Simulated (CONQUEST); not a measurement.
## HfB under changes of volume

One of the cells (12.326 Å³/atom); the others are scaled copies at fixed shape and fractional positions:

```
Hf B
1.0
     3.26683    0.00000    0.00000
     0.00000    3.26683    0.00000
     0.00000    0.00000    4.62000
Hf B
2 2
Direct
  0.00000 0.00000 0.50000
  0.50000 0.50000 0.00000
  0.00000 0.00000 0.00000
  0.50000 0.50000 0.50000
```

| Quantity | Value |
| --- | --- |
| Program | CONQUEST 1.3 |
| Functional | PBE |
| Potentials or basis | PseudoDojo NC PBE, DZP, grid of 32 × 32 × 48 points |
| k mesh | 7 × 7 × 5 |
| Occupations | fermi-dirac, width 0.05 eV |
| Spin | no spin polarisation |

```tsv
volume (Å³/atom)	energy over the lowest point (meV/atom)	pressure (GPa)
11.587	270.61	51.6
11.833	197.27	44.2
12.080	134.38	38.0
12.326	?	?
12.573	36.22	26.1
12.819	0.00	21.2
```

Question: What does the run at 12.326 Å³/atom give?

Answer: Energy over the lowest point 80.54 meV/atom; pressure 31.9 GPa.

Worked out: A Birch-Murnaghan fit of order 3 (a polynomial in V^(-2/3)) to the other rows has no minimum within the range. It gives 80.95 meV/atom at 12.326 Å³/atom, against the run's 80.54, and -dE/dV = 31.8 GPa, against 31.9.

Energies are extrapolated to zero smearing.

Caveats: the basis of atomic orbitals isn't converged, which shifts pressures, moduli and gaps; the run breaks the cell's symmetry a little.

Run times: 6 timed runs behind this (PBE equation of state) needed 2.2 to 2.5 min of wall time each (median 2.3 min), on one thread of Intel Xeon Platinum 8259CL (Skylake/Cascade Lake). Launch command: `Conquest`. The hosts were shared with other jobs, which can slow a run.
